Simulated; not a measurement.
TaNbCN:

```xyz
4
Lattice="1.5825 0.9136 5.1918 -1.5825 0.9136 5.1918 0.0000 -1.8273 5.1918" Properties=species:S:1:pos:R:3 pbc="T T T"
Ta    0.0000    0.0000    3.9858
Nb    0.0000    0.0000   11.5639
N     0.0000    0.0000    7.8489
C     0.0000    0.0000   15.5398
```

The cell comes from a database or a generator and needn't be the stable form of this composition.

Base run:

- Program: an electronic-structure code
- Functional: PBEsol
- Potentials or basis: all-electron LAPW, scalar-relativistic
- Cutoff: 348 eV
- Density cutoff: 1392 eV
- Basis error allowed: 0.001 eV/atom
- k mesh: 10 × 10 × 10
- Occupations: fermi-dirac, width 0.05 eV
- Spin: no spin polarisation

Its results: pressure -11.1 GPa; largest force 0.192 eV/Å.

Question: The run is repeated on the same cell with these changes: functional from PBEsol to LDA; basis error allowed from 0.001 eV/atom to 0.002 eV/atom. What comes out?

Answer: Pressure -16.6 GPa; largest force 0.160 eV/Å.

Not every run made on this cell is shown here.

Wall times with 4 atoms in the input: LDA band structure, 80 s on 2 threads of AMD EPYC 7R43 (Zen 3); PBEsol single point, 1.7 min on 2 threads of Arm Neoverse V2. The times give a sense of scale, and aren't a controlled comparison. The hosts were shared with other jobs. The program was a development build.
